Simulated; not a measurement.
# SrNbO3 (111): surface energy and levels, part 2 of 2

Aim: for SrNbO3, relax the bulk, then cut the (111) surface, relax it and get its surface energy and levels.

DFT PBE, scalar-relativistic, plane waves, PAW.

### Step 6. The slab as cut, atoms at the bulk's places

The cell repeats along c, and a dipole correction in the vacuum removes the field between the copies.

The input, input.yaml:

```yaml
crystal:
  lattice:
    - [5.7446052292, 0.0, 0.0]
    - [-2.8723026146, 4.9749740632, 0.0]
    - [0.0, 0.0, 20.8630631605]
  atoms:
    - { symbol: Sr, position: [0.3333333333, 0.6666666667, 0.3594870007] }
    - { symbol: O, position: [0.8333333333, 0.6666666667, 0.3594870007] }
    - { symbol: O, position: [0.3333333333, 0.1666666667, 0.3594870007] }
    - { symbol: O, position: [0.8333333333, 0.1666666667, 0.3594870007] }
    - { symbol: Nb, position: [0.6666666667, 0.3333333333, 0.4156922004] }
    - { symbol: Sr, position: [0.0, 0.0, 0.4718974001] }
    - { symbol: O, position: [0.5, 0.0, 0.4718974001] }
    - { symbol: O, position: [0.0, 0.5, 0.4718974001] }
    - { symbol: O, position: [0.5, 0.5, 0.4718974001] }
    - { symbol: Nb, position: [0.3333333333, 0.6666666667, 0.5281025999] }
    - { symbol: Sr, position: [0.6666666667, 0.3333333333, 0.5843077996] }
    - { symbol: O, position: [0.1666666667, 0.3333333333, 0.5843077996] }
    - { symbol: O, position: [0.6666666667, 0.8333333333, 0.5843077996] }
    - { symbol: O, position: [0.1666666667, 0.8333333333, 0.5843077996] }
    - { symbol: Nb, position: [0.0, 0.0, 0.6405129993] }
basis:
  ecutwfc: 420
kpoints:
  mp_grid: { grid: [6, 6, 1] }
hamiltonian:
  xc: pbe
scf:
  occupations: { method: gaussian, width: 0.1 }
output:
  forces: true
  stress: true
  eigenvalues: true
  write_density: true
  write_potential: true
  elf: true
  volumetric_format: npy
efield:
  axis: 3
  dipole_correction: true
```

Command:

```sh
$ dft run input.yaml --threads 2 --pin off --max-ram 5120MiB --backend cpu --events-out ev --progress --plain --runs-dir out
```

The program printed, cut to the lines that bear on the results:

```text
Warning: RAYON_NUM_THREADS=2 ignored (pool sized by the plan → 2); use --threads N
[...]
Pseudopotentials: kind: paw
Pseudopotential: Sr, paw, valence charge 10, recommended cutoff 420 eV (normal), Sr.paw
Pseudopotential: O, paw, valence charge 6, recommended cutoff 420 eV (normal), O.paw
Pseudopotential: Nb, paw, valence charge 13, recommended cutoff 420 eV (normal), Nb.paw
Functional definition: PBE
[...]
Crystal: 15 atoms, lattice volume = 596.251 Å³
Basis set: ecut = 420 eV, 11721 PW (Γ), exchange–correlation on 80×80×288 points (8 copies of the dense FFT grid, shifted against one another)
Bands: 77, of which v1, the nominal top of the filled ones, is band 62 counted from 1 (61 counted from 0)
Symmetry: 6 space group operations
Space group: P3m1 (ITA 156), of the structure as read, at distance tolerance 8.4e-5 Å
k-points: 7 of 36 (time reversal used)
[...]
SCF iter   1: F=—  HF=-29406.990083 eV  |F-HF|=—  |Δ(HF+E_count)|=         —  Δρ=1.14e-2  dr2=4.55e0  ethr=1.77e-3  p=0.185 e·Å  D=5.62e-2 V/Å  ΔV_dip=-1.17 eV  dr2_dipole=1.76e0  V_vac-E_F(+/−)=3.92/5.09 eV  ⟨swp⟩=12.7  Hψ=3209  notcnv=0  defer=2
[...]
WARN: efield: at this solve's end the planar-averaged density reaches 1.36e-5 e/Å³ inside the ramp window [0.9021, 0.0979] (bound 1e-5 e/Å³); the window's nearer edge stands 5.46 Å from this solve's nearest atom along the axis. Its work functions, free energy, forces, stress, dipole, [...]
WARN: The output density's exchange-correlation potential varies sharply where the density is thin. Do not read a vacuum level from v_tot or v_xc, or from such a field of the output density. On a cell that repeats whose density bears no net charge and no dipole along the vacuum's axis use [...]
SCF converged after 16 iterations
Free energy (F): -29406.788783 eV
[...]
E sigma→0 (E₀):  -29406.743016 eV
Entropy (-TS):   -0.091533 eV (-6.102 meV/atom)
Fermi energy:    0.945380 eV
Dipole field:    D = 0.076846 V/Å  (p = 0.253214 e·Å, saw-weighted, corrected)
Work function:   Φ+ = 3.8812 eV   Φ− = 5.4847 eV
Levels:          The Fermi level and band energies are counted from a zero that moves with the ramp; work functions are not
Vacuum region:   at the solve's end the planar-averaged density reaches 1.36e-5 e/Å³ inside the ramp window [0.9021, 0.0979] (bound 1e-5 e/Å³)
[...]
--- Forces (eV/Å), atoms counted from 1 ---
  atom   1  Sr     0.00000000    -0.00000000    -0.87271019
  atom   2  O     -0.00000000    -1.80031503     2.52121232
  atom   3  O      1.55911855     0.90015752     2.52121232
  atom   4  O     -1.55911855     0.90015752     2.52121232
  atom   5  Nb     0.00000000    -0.00000000    -9.19391961
  atom   6  Sr     0.00000000     0.00000000    -2.24147819
  atom   7  O      0.00000000    -1.28114703     1.93879298
  atom   8  O      1.10950588     0.64057352     1.93879298
[...]
--- Stress (GPa, compression-positive) ---
       -2.549881       0.000000       0.000000
        0.000000      -2.549881       0.000000
        0.000000       0.000000      -2.739658
  P = ⅓ Tr σ = -2.6131 GPa (-26.131 kbar)
--- Band table (eV; the first three rows and the last of 7) ---
[...]
```

Wall time 14 s (2 threads of Intel Xeon 6975P-C (Granite Rapids), shared host); peak memory 1 GiB.

This gives work function 3.88 eV (top face), 5.48 eV (bottom face); dipole along +c 0.253 e·Å per cell.

Density in a lattice plane of the grid's cell (edges 5.74 and 20.86 Å, at 0.000 of the third edge), which holds Sr and O and Nb.

Ten even steps from '0' (0.00 e/Å³) to '9' (4.67 e/Å³):
```
000000
000000
000000
000000
000000
000000
910001
210000
000000
500400
500700
000000
000000
000000
000000
000000
000000
000000
000000
000000
```
Columns run along the first of these edges and rows up along the second, over one cell in 6 and 20 even steps from the bottom left corner. Atoms in the plane (fractional): Sr at (0.00, 0.47), O at (0.50, 0.47), Nb at (0.00, 0.64).

ELF in the same plane.

Ten even steps from '0' (0.00) to '9' (0.80):
```
000000
000000
000000
531013
963236
412321
351015
737073
033033
955955
875957
023032
078087
012021
000000
000000
000000
000000
000000
000000
```
Columns run along the first of these edges and rows up along the second, over one cell in 6 and 20 even steps from the bottom left corner. Atoms in the plane (fractional): Sr at (0.00, 0.47), O at (0.50, 0.47), Nb at (0.00, 0.64).

Both are smooth fields of the valence electrons: close to the nuclei they are not physical.

The highest ELF values outside the cores: 0.87 in the shell around O, 0.6 Å from O; 0.82 beside O, off the lines to its neighbours, 0.7 Å from O.

### Step 7. All atoms of the slab relaxed

input.yaml, as its differences from that of step 6:

```diff
@@ -31,8 +31,7 @@
   forces: true
-  stress: true
   eigenvalues: true
-  write_density: true
-  write_potential: true
-  elf: true
-  volumetric_format: npy
+relax:
+  adjacent_minimum: "off"
+  f_tol: 0.02
+  max_steps: 60
 efield:
```

Command:

```sh
$ dft run input.yaml --threads 2 --pin off --max-ram 5120MiB --backend cpu --events-out ev --progress --plain --runs-dir out
```

The program printed:

```text
Warning: RAYON_NUM_THREADS=2 ignored (pool sized by the plan → 2); use --threads N
Engine: dft, x86_64-unknown-linux-gnu
Pseudopotentials: kind: paw
Pseudopotential: Sr, paw, valence charge 10, recommended cutoff 420 eV (normal), Sr.paw
Pseudopotential: O, paw, valence charge 6, recommended cutoff 420 eV (normal), O.paw
Pseudopotential: Nb, paw, valence charge 13, recommended cutoff 420 eV (normal), Nb.paw
Functional definition: PBE
  parameter kappa = 0.804
  parameter beta = 0.06672455060314922
  exchange = pbe_x(kappa = kappa, mu = beta*pi^2/3)
  correlation = pbe_c(beta = beta)
Crystal: 15 atoms, lattice volume = 596.251 Å³
Basis set: ecut = 420 eV, 11721 PW (Γ), exchange–correlation on 80×80×288 points (8 copies of the dense FFT grid, shifted against one another)
Bands: 77, of which v1, the nominal top of the filled ones, is band 62 counted from 1 (61 counted from 0)
Symmetry: 6 space group operations
Space group: P3m1 (ITA 156), of the structure as read, at distance tolerance 8.4e-5 Å
k-points: 7 of 36 (time reversal used)
Non-local potential: Sr, projectors of the file, l = 0: 3, l = 1: 2, l = 2: 2
Non-local potential: O, projectors of the file, l = 0: 2, l = 1: 2, l = 2: 1
Non-local potential: Nb, projectors of the file, l = 0: 3, l = 1: 2, l = 2: 2, l = 3: 1
PAW form: soft (Blöchl's): semilocal exchange-correlation on the pseudo side does not see the compensation charge
PAW one-centre angular grid: Sr, 110 points (default); XC on 64 Gauss nodes
PAW one-centre angular grid: O, 110 points (default); XC on 64 Gauss nodes
PAW one-centre angular grid: Nb, 590 points (default); XC on 64 Gauss nodes
Initial density: superposition of atomic densities (neutral atoms: chi_scale 0, normalization atom), corrected by the library's trained network
Initial wavefunctions: pseudopotential atomic-orbital guess
Functional: x = pbe(κ = 0.804, μ = 0.2195149727645171), c = pbe(β = 0.06672455060314922)
SCF iter   1: F=—  HF=-29406.990080 eV  |F-HF|=—  |Δ(HF+E_count)|=         —  Δρ=1.14e-2  dr2=4.55e0  ethr=1.77e-3  p=0.185 e·Å  D=5.62e-2 V/Å  ΔV_dip=-1.17 eV  dr2_dipole=1.76e0  V_vac-E_F(+/−)=3.92/5.09 eV  ⟨swp⟩=12.7  Hψ=3209  notcnv=0  defer=2
efield: sawtooth ramp at fractional position 0.9500 (placed from the atoms, in the widest stretch of the axis that holds none; the zero of the levels goes with the place), width 0.1000; the density the first Hamiltonian is built on has a dipole p = 0.185 e·Å; the dipole correction subtracts the counter field D = 5.62e-2 V/Å, which shifts the + side's vacuum level by -1.17 eV against the − side's; the planar-averaged density in the ramp window peaks in size at 1.4e-5 e/Å³
preconditioner: auto → LDOS  [metal: Δε(μ)=0.019 eV  Ē_g=11.415 eV  σ=0.100 eV  W_gap=0.10  n_scr=78 (ndim 8)  ℏωp=14.7 eV  f_vac=0.575  D(μ)=12.84/eV (n_scr^D=78)  β→1.0]
SCF iter   2: F=—  HF=-29407.772047 eV  |F-HF|=—  |Δ(HF+E_count)|=   7.82e-1  Δρ=4.87e-2  dr2=8.20e1  ethr=1.77e-3  p=0.319 e·Å  D=9.69e-2 V/Å  ΔV_dip=-2.02 eV  dr2_dipole=3.44e1  V_vac-E_F(+/−)=3.61/5.63 eV  ⟨swp⟩=2.6  Hψ=752  notcnv=0  defer=56  recentre
SCF iter   3: F=—  HF=-29406.932375 eV  |F-HF|=—  |Δ(HF+E_count)|=   8.40e-1  Δρ=9.93e-3  dr2=3.69e0  ethr=1.77e-3  p=0.200 e·Å  D=6.05e-2 V/Å  ΔV_dip=-1.26 eV  dr2_dipole=1.45e0  V_vac-E_F(+/−)=3.91/5.18 eV  ⟨swp⟩=2.0  Hψ=743  notcnv=0  defer=4
SCF iter   4: F=—  HF=-29406.834562 eV  |F-HF|=—  |Δ(HF+E_count)|=   9.78e-2  Δρ=7.19e-3  dr2=2.26e0  ethr=1.77e-3  p=0.226 e·Å  D=6.85e-2 V/Å  ΔV_dip=-1.43 eV  dr2_dipole=9.17e-1  V_vac-E_F(+/−)=3.91/5.34 eV  ⟨swp⟩=1.0  Hψ=623  notcnv=0  defer=22
SCF iter   5: F=—  HF=-29406.806038 eV  |F-HF|=—  |Δ(HF+E_count)|=   2.85e-2  Δρ=7.51e-3  dr2=1.71e0  ethr=1.77e-3  p=0.262 e·Å  D=7.96e-2 V/Å  ΔV_dip=-1.66 eV  dr2_dipole=6.33e-1  V_vac-E_F(+/−)=3.84/5.50 eV  ⟨swp⟩=1.0  Hψ=483  notcnv=0  defer=22
SCF iter   6: F=—  HF=-29406.794391 eV  |F-HF|=—  |Δ(HF+E_count)|=   1.16e-2  Δρ=3.83e-3  dr2=4.16e-1  ethr=1.39e-3  p=0.262 e·Å  D=7.94e-2 V/Å  ΔV_dip=-1.66 eV  dr2_dipole=1.64e-1  V_vac-E_F(+/−)=3.84/5.50 eV  ⟨swp⟩=1.0  Hψ=623  notcnv=0  defer=37
SCF iter   7: F=—  HF=-29406.789074 eV  |F-HF|=—  |Δ(HF+E_count)|=   5.32e-3  Δρ=1.89e-3  dr2=5.73e-2  ethr=3.38e-4  p=0.256 e·Å  D=7.77e-2 V/Å  ΔV_dip=-1.62 eV  dr2_dipole=1.52e-2  V_vac-E_F(+/−)=3.86/5.49 eV  ⟨swp⟩=1.0  Hψ=483  notcnv=0  defer=45
SCF iter   8: F=—  HF=-29406.788576 eV  |F-HF|=—  |Δ(HF+E_count)|=   4.99e-4  Δρ=5.17e-4  dr2=3.68e-3  ethr=4.66e-5  p=0.255 e·Å  D=7.73e-2 V/Å  ΔV_dip=-1.61 eV  dr2_dipole=2.74e-4  V_vac-E_F(+/−)=3.88/5.49 eV  ⟨swp⟩=1.1  Hψ=484  notcnv=0  defer=45
SCF iter   9: F=—  HF=-29406.788737 eV  |F-HF|=—  |Δ(HF+E_count)|=   1.61e-4  Δρ=3.80e-4  dr2=3.04e-3  ethr=2.99e-6  p=0.254 e·Å  D=7.71e-2 V/Å  ΔV_dip=-1.61 eV  dr2_dipole=9.04e-4  V_vac-E_F(+/−)=3.88/5.49 eV  ⟨swp⟩=2.0  Hψ=628  notcnv=0  defer=45
SCF iter  10: F=—  HF=-29406.788768 eV  |F-HF|=—  |Δ(HF+E_count)|=   3.10e-5  Δρ=1.73e-4  dr2=7.06e-4  ethr=2.47e-6  p=0.254 e·Å  D=7.71e-2 V/Å  ΔV_dip=-1.61 eV  dr2_dipole=1.96e-4  V_vac-E_F(+/−)=3.88/5.49 eV  ⟨swp⟩=1.0  Hψ=483  notcnv=0  defer=45
SCF iter  11: F=—  HF=-29406.788783 eV  |F-HF|=—  |Δ(HF+E_count)|=   1.53e-5  Δρ=1.09e-4  dr2=4.28e-4  ethr=5.74e-7  p=0.254 e·Å  D=7.70e-2 V/Å  ΔV_dip=-1.61 eV  dr2_dipole=1.79e-4  V_vac-E_F(+/−)=3.88/5.49 eV  ⟨swp⟩=1.9  Hψ=514  notcnv=0  defer=45
SCF iter  12: F=-29406.788782 eV  HF=-29406.788782 eV  |F-HF|=4.57e-7  |Δ(HF+E_count)|=   1.39e-6  Δρ=9.28e-6  dr2=1.18e-6  ethr=8.13e-9  p=0.253 e·Å  D=7.69e-2 V/Å  ΔV_dip=-1.60 eV  dr2_dipole=7.64e-8  V_vac-E_F(+/−)=3.88/5.49 eV  ⟨swp⟩=17.6  Hψ=3051  notcnv=0
WARN: efield: at this solve's end the planar-averaged density reaches 1.36e-5 e/Å³ inside the ramp window [0.9021, 0.0979] (bound 1e-5 e/Å³); the window's nearer edge stands 5.46 Å from this solve's nearest atom along the axis. Its work functions, free energy, forces, stress, dipole, levels and responses can be off, and this figure does not tell by how much. A short vacuum, a low `basis.ecutwfc` or `basis.ecutrho_ratio` and negative occupations (`scf.occupations.method`) can put density there. See the manual's quickstart, § The vacuum guard
SCF 1 converged in 12 iterations: F = -29406.788782 eV  dr2 = 1.18e-6
relax step   1: F+E_penalty+E_count = -29406.78878226 eV  Δ(F+E_penalty+E_count) = +0.000e0 eV  max|allowed force component| = 9.194e0 eV/Å  Δτ_max = 0.0000 Å  (12 SCF iters, dr2 threshold 1.00e-5 eV, accepted)
[... from here on, the SCF cycles and remarks between the steps are left out ...]
relax step   2: F+E_penalty+E_count = -29409.57295533 eV  Δ(F+E_penalty+E_count) = -2.784e0 eV  max|allowed force component| = 5.389e0 eV/Å  Δτ_max = 0.1950 Å  (9 SCF iters, dr2 threshold 1.00e-4 eV, accepted)
relax step   3: F+E_penalty+E_count = -29410.65946121 eV  Δ(F+E_penalty+E_count) = -1.087e0 eV  max|allowed force component| = 3.198e0 eV/Å  Δτ_max = 0.1924 Å  (14 SCF iters, dr2 threshold 1.00e-4 eV, accepted)
relax step   4: F+E_penalty+E_count = -29410.98014076 eV  Δ(F+E_penalty+E_count) = -3.207e-1 eV  max|allowed force component| = 8.511e-1 eV/Å  Δτ_max = 0.1947 Å  (8 SCF iters, dr2 threshold 1.00e-4 eV, accepted)
relax step   5: F+E_penalty+E_count = -29411.01994181 eV  Δ(F+E_penalty+E_count) = -3.980e-2 eV  max|allowed force component| = 1.535e-1 eV/Å  Δτ_max = 0.0418 Å  (7 SCF iters, dr2 threshold 5.13e-5 eV, accepted)
relax step   6: F+E_penalty+E_count = -29411.02681919 eV  Δ(F+E_penalty+E_count) = -6.877e-3 eV  max|allowed force component| = 1.134e-1 eV/Å  Δτ_max = 0.0273 Å  (8 SCF iters, dr2 threshold 1.47e-6 eV, accepted)
relax step   7: F+E_penalty+E_count = -29411.02746986 eV  Δ(F+E_penalty+E_count) = -6.507e-4 eV  max|allowed force component| = 5.946e-2 eV/Å  Δτ_max = 0.0099 Å  (7 SCF iters, dr2 threshold 8.04e-7 eV, accepted)
relax step   8: F+E_penalty+E_count = -29411.02762359 eV  Δ(F+E_penalty+E_count) = -1.537e-4 eV  max|allowed force component| = 1.138e-2 eV/Å  Δτ_max = 0.0034 Å  (6 SCF iters, dr2 threshold 9.72e-7 eV, accepted)
relax step   9: F+E_penalty+E_count = -29411.02762391 eV  Δ(F+E_penalty+E_count) = -3.209e-7 eV  max|allowed force component| = 1.144e-2 eV/Å  Δτ_max = 0.0000 Å  (4 SCF iters, accepted)
SCF converged after 4 iterations
Free energy (F): -29411.027624 eV
Harris-Foulkes:  -29411.027624 eV  (|F-HF|=1.93e-8)
Internal energy: -29410.984014 eV  (E = F + TS)
E sigma→0 (E₀):  -29411.005819 eV
Entropy (-TS):   -0.043610 eV (-2.907 meV/atom)
Fermi energy:    2.341776 eV
Dipole field:    D = -0.069556 V/Å  (p = -0.229193 e·Å, saw-weighted, corrected)
Work function:   Φ+ = 3.8638 eV   Φ− = 2.4126 eV
Levels:          The Fermi level and band energies are counted from a zero that moves with the ramp; work functions are not
--- Per-component energies (eV) ---
  E_band       = -1828.512953
  E_kinetic    = 3499.973002
  E_local      = -82887.391869  (includes V_loc(G=0)·N_el)
  E_nonlocal   = 1389.570629
  E_hartree    = 39454.902562
  E_xc         = -1713.903197
  E_vxc        = -1976.088232  (∫ρ·V_xc dr)
  E_paw        = -18723.465257  (= ΣΔE_a)
  E_vpaw       = -762.172884  (= ΣTr[D̂ρ^β])
  E_aug_tail   = 0.021971  (compensation charges beyond the density's cutoff)
  E_efield     = 0.007971  (sawtooth field / dipole correction)
  E_vefield    = -2.240570  (∫n·V_field dr)
  E_ewald      = 29569.300174
  E_smearing   = -0.043610  (= −TS)
  E_closure    = 0.000000  (closes the sum)
  Σ components = -29411.027624   (vs F -29411.027624, Δ=0.00e0)
--- Forces (eV/Å), atoms counted from 1 ---
  atom   1  Sr     0.00000000    -0.00000000     0.00092808
  atom   2  O      0.00000000    -0.00100378    -0.00196250
  atom   3  O      0.00086930     0.00050189    -0.00196250
  atom   4  O     -0.00086930     0.00050189    -0.00196250
  atom   5  Nb     0.00000000    -0.00000000    -0.00046989
  atom   6  Sr     0.00000000     0.00000000     0.00631136
  atom   7  O      0.00000000    -0.00118435    -0.00206173
  atom   8  O      0.00102568     0.00059218    -0.00206173
  atom   9  O     -0.00102568     0.00059218    -0.00206173
  atom  10  Nb     0.00000000    -0.00000000    -0.01133902
  atom  11  Sr     0.00000000     0.00000000     0.01144273
  atom  12  O     -0.00000000    -0.00211803     0.00451939
  atom  13  O      0.00183427     0.00105902     0.00451939
  atom  14  O     -0.00183427     0.00105902     0.00451939
  atom  15  Nb    -0.00000000    -0.00000000    -0.00826339
  max |Σ_I F_I| component: 9.53e-5 eV/Å
--- Band table (eV; the first three rows and the last of 7) ---
  k-point 0: bands = ["-54.5454", "-54.3122", "-54.1292", "-34.4293", "-34.0738", "-33.0986", "-30.8271", "-30.8271", "-30.7954", "-30.7013", "-30.7013", "-30.6826", "-30.6826", "-30.5418", "-30.0454", "-18.0485", "-17.5595", "-17.5592", "-17.5592", "-17.0527", "-17.0527", "-16.7068", "-16.5008", "-16.3841", "-16.3841", "-16.2117", "-16.2117", "-15.8555", "-15.8555", "-15.6012", "-14.9106", "-14.9106", "-14.6235", "-5.2192", "-5.2192", "-5.0478", "-4.6817", "-4.6817", "-4.5665", "-3.8577", "-3.7052", "-3.7052", "-3.6889", "-3.6889", "-3.3944", "-2.8790", "-2.8790", "-2.6145", "-2.6145", "-2.4065", "-2.3888", "-2.0685", "-1.9371", "-1.9371", "-1.4775", "-1.4775", "-1.3669", "-1.0786", "-1.0786", "-0.6830", "1.7327", "2.1558", "2.1558", "2.8006", "3.6353", "3.7458", "3.7458", "3.7621", "4.0247", "4.0247", "4.3883", "4.7020", "4.7020", "4.8531", "5.0511", "5.0511", "5.4571"]
[... 3 lines left out ...]
--- Relaxed structure (9 steps of the walk, 9 accepted, 0 SCFs on fresh bases) ---
  F+E_penalty+E_count = -29411.02762391 eV   max|allowed force component| = 1.144e-2 eV/Å
  atoms:
    - { symbol: Sr, position: [0.3333333333333333, 0.6666666666666667, 0.3636735583808773] }
    - { symbol: O, position: [0.8327413108476474, 0.6654826216952946, 0.36516001917930796] }
    - { symbol: O, position: [0.33451737830470546, 0.16725868915235276, 0.36516001917930796] }
    - { symbol: O, position: [0.8327413108476474, 0.16725868915235276, 0.36516001917930796] }
    - { symbol: Nb, position: [0.6666666666666667, 0.3333333333333333, 0.40465191243091125] }
    - { symbol: Sr, position: [9.137090065882958e-20, 1.1622998458277288e-20, 0.45150980683629516] }
    - { symbol: O, position: [0.4997372818977506, -0.0005254362044988809, 0.47686868436728735] }
    - { symbol: O, position: [0.0005254362044988803, 0.5002627181022494, 0.47686868436728735] }
    - { symbol: O, position: [0.4997372818977506, 0.5002627181022494, 0.47686868436728735] }
    - { symbol: Nb, position: [0.3333333333333333, 0.6666666666666667, 0.5309415576135689] }
    - { symbol: Sr, position: [0.6666666666666667, 0.3333333333333333, 0.566770469581353] }
    - { symbol: O, position: [0.17269117732646103, 0.34538235465292205, 0.5923100916909572] }
    - { symbol: O, position: [0.654617645347078, 0.8273088226735389, 0.5923100916909572] }
    - { symbol: O, position: [0.17269117732646094, 0.8273088226735389, 0.5923100916909572] }
    - { symbol: Nb, position: [9.13709006582494e-20, 1.1622998457357274e-20, 0.6265129106443377] }
```

It took 80 s on 2 threads of Intel Xeon 6975P-C (Granite Rapids), shared host; peak memory 1.1 GiB.

The steps of the relaxation:

| step | E - E(step 1) (eV/cell) | largest force component (eV/Å) |
| --- | --- | --- |
| 1 | 0.0000 | 9.1936 |
| 2 | -2.7842 | 5.3894 |
| 3 | -3.8707 | 3.1979 |
| 4 | -4.1914 | 0.8511 |
| 5 | -4.2312 | 0.1535 |
| 6 | -4.2380 | 0.1134 |
| 7 | -4.2387 | 0.0595 |
| 8 | -4.2388 | 0.0114 |
| 9 | -4.2388 | 0.0114 |

Step 1 is the start.

From the log: work function 3.86 eV (top face), 2.41 eV (bottom face); dipole along +c -0.229 e·Å per cell.

Plane-averaged electrostatic potential energy of an electron across the slab, counted from the Fermi level:

(z (Å), V (eV)): (1.74, 2.41), (2.03, 2.41), (2.32, 2.41), (2.90, 2.41), (3.19, 2.41), (3.48, 2.41), (3.77, 2.41), (4.06, 2.41), (4.64, 2.41), (4.93, 2.40), (5.22, 2.40), (5.51, 2.38), (5.80, 2.33), (6.37, 1.89), (6.66, 1.03), (6.95, -1.74), (7.24, -8.66), (7.53, -14.20), (8.11, -11.48), (8.40, -8.65), (8.69, -8.21), (8.98, -8.61), (9.27, -9.54), (9.85, -10.83), (10.14, -8.16), (10.43, -6.00), (10.72, -5.80), (11.30, -9.77), (11.59, -11.36), (11.88, -13.08), (12.17, -13.50), (12.46, -12.20), (13.04, -6.83), (13.33, -5.02), (13.62, -2.59), (13.91, -0.09), (14.20, 1.53), (14.78, 3.04), (15.07, 3.38), (15.36, 3.59), (15.65, 3.71), (15.94, 3.78), (16.52, 3.84), (16.81, 3.85), (17.10, 3.86), (17.39, 3.86), (17.68, 3.86), (18.26, 3.86), (18.54, 3.86), (18.83, 3.86)

### Step 8. What the (111) slab gives

The surface energy is (E_slab − N·E_bulk) / 2A, with N = 15 atoms and A = 28.58 Å².

|  | as cut | relaxed |
| --- | --- | --- |
| surface energy, mean of both faces | 2.76 J/m² | 1.56 J/m² |
| work function | 3.88 eV (top face), 5.48 eV (bottom face) | 3.86 eV (top face), 2.41 eV (bottom face) |
| dipole along +c (e·Å/cell) | 0.253 | -0.229 |

Spacings of the planes, from the bottom up:

```tsv
plane	atoms	spacing to the next, as cut (Å)	relaxed (Å)	change (%)	rumpling (Å)
1	SrO3	1.173	0.832	-29.1	0.031
2	Nb	1.173	1.374	+17.2	0.000
3	SrO3	1.173	1.260	+7.5	0.529
4	Nb	1.173	1.147	-2.2	0.000
5	SrO3	1.173	0.847	-27.8	0.533
6	Nb				0.000
```

### Step 9. Summary of results

What follows sums up all 2 parts. Changes of volume or cell count from the first structure of part 1.

| quantity | value |
| --- | --- |
| bulk: relaxed cell | a = 4.062 Å, b = 4.062 Å, c = 4.062 Å, α = 90.00°, β = 90.00°, γ = 90.00° |
| bulk: space group (0.01 Å) | Pm-3m (No. 221) |
| bulk: volume | 13.40 Å³/atom |
| bulk: formation energy (elements from runs with the same settings, not shown) | -2.82 eV/atom |
| surface energy, (111), cut with Nb on top | 1.56 J/m² |
| work function, (111), cut with Nb on top | 3.86 eV (top face), 2.41 eV (bottom face) |

In words: The bulk cell shrank by 0.6 % in volume on relaxing. The outermost spacing of (111) contracts by 27.8 %, and relaxation gains 1.195 J/m² a face. Inner planes relax by over 3 % too, so the slab is too thin to hold a bulk-like region. In some runs the vacuum holds more charge than the dipole correction wants, so vacuum levels can be off. The final runs have no spin polarisation, so no magnetic state was tried and one may lie lower.
